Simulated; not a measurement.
# SbC: one candidate of a structure search

Where does this trial cell of SbC go when cell and atoms are let free?

Program: an electronic-structure code. Level of theory: DFT PBE, scalar-relativistic, plane waves, PAW. These are calculated values, not measurements.

## 1. The structure to begin with

It takes space group P1 (No. 1, triclinic). The conventional cell has a = 2.982 Å, b = 3.131 Å, c = 4.354 Å, α = 93.72°, β = 90.05°, γ = 90.83°. Around Sb (site symmetry 1) lie 4 Sb at 2.15 to 2.18 Å and 2 C at 2.17 to 2.19 Å. Around Sb (site symmetry 1) lie 4 Sb at 2.15 to 2.18 Å and 2 C at 2.17 to 2.18 Å. Around C (site symmetry 1) lie 4 C at 2.05 to 2.25 Å and 2 Sb at 2.17 to 2.19 Å. Around C (site symmetry 1) lie 4 C at 2.05 to 2.25 Å and 2 Sb at 2.17 to 2.18 Å.

Cell or atoms stand a little off a more symmetric structure (P4/mmm at a tolerance of 0.3 Å), so results at this geometry aren't those of that ideal crystal.

As a file:

```cif
data_structure
_symmetry_space_group_name_H-M 'P1'
_symmetry_Int_Tables_number 1
_cell_length_a 2.9819
_cell_length_b 3.1313
_cell_length_c 4.3538
_cell_angle_alpha 93.722
_cell_angle_beta 90.045
_cell_angle_gamma 90.832
_cell_volume 40.56
loop_
_atom_site_label
_atom_site_type_symbol
_atom_site_symmetry_multiplicity
_atom_site_Wyckoff_symbol
_atom_site_fract_x
_atom_site_fract_y
_atom_site_fract_z
_atom_site_occupancy
Sb1 Sb 1 a 0.50057 0.50005 0.49924 1
Sb2 Sb 1 a 0.00016 0.00000 0.49916 1
C1 C 1 a 0.48788 0.48878 0.00074 1
C2 C 1 a 0.01123 0.01178 0.00114 1
```

Recipe of the guess: 5-, 6-connected net, elements by coordination (P1, No. 1). Its size is a rough estimate.

## 2. A first look at the guess

Contents of input.yaml:

```yaml
crystal:
  lattice:
    - [2.98193463, 0.0, 0.0]
    - [-0.04547611, 3.1309479, 0.0]
    - [-0.00342957, -0.28267618, 4.34457683]
  atoms:
    - { symbol: Sb, position: [0.50056797, 0.50004798, 0.49924499] }
    - { symbol: Sb, position: [0.000159, 0.99999797, 0.49915501] }
    - { symbol: C, position: [0.487883, 0.48878101, 0.000742] }
    - { symbol: C, position: [0.011228, 0.011783, 0.001144] }
basis:
  ecutwfc: 420
kpoints:
  mp_grid: { grid: [6, 6, 4] }
hamiltonian:
  xc: pbe
scf:
  occupations: { method: gaussian, width: 0.1 }
  lower_state_search: "off"
output:
  forces: true
  stress: true
  eigenvalues: true
```

Launch:

```console
$ dft run input.yaml --threads 1 --pin off --max-ram 2560MiB --backend cpu --events-out ev --progress --plain --runs-dir out
```

Output, cut to the lines that bear on the results:

```text
[...]
SCF converged after 7 iterations
Free energy (F): -13443.624557 eV
[...]
E sigma→0 (E₀):  -13443.622120 eV
Entropy (-TS):   -0.004875 eV (-1.219 meV/atom)
Fermi energy:    21.616824 eV
[...]
--- Forces (eV/Å), atoms counted from 1 ---
  atom   1  Sb    -0.07443321     0.05419448     0.15871355
  atom   2  Sb     0.07571175    -0.06140976     0.12861210
  atom   3  C     -0.98310788    -1.26458487    -0.07258218
  atom   4  C      0.98182917     1.27180035    -0.21474583
[...]
--- Stress (GPa, compression-positive) ---
      316.370947      12.031068       0.318330
       12.031067     321.236407       1.625798
        0.318330       1.625797      63.851454
  P = ⅓ Tr σ = 233.8196 GPa (2338.196 kbar)
--- Band table (eV; the first three rows and the last of 76) ---
  k-point 0: bands = ["-13.0095", "-12.0805", "-11.3036", "-10.6317", "-10.4524", "-9.3777", "-9.3237", "-9.1999", "-9.0919", "-8.1977", "0.3931", "9.5438", "10.2934", "14.6668", "15.8389", "16.0581", "19.0520", "20.3666", "20.7259", "23.0270", "25.6915", "26.4241", "27.1510"]
[...]
```

It took 7.2 s on 1 thread of Arm Neoverse V1, shared host; peak memory 0.34 GiB.

Read-out: pressure 233.8 GPa, largest force 1.62 eV/Å, gap on this mesh none (metal). A cheap, loose relaxation comes first.

(Continued in part 2 of 3.)
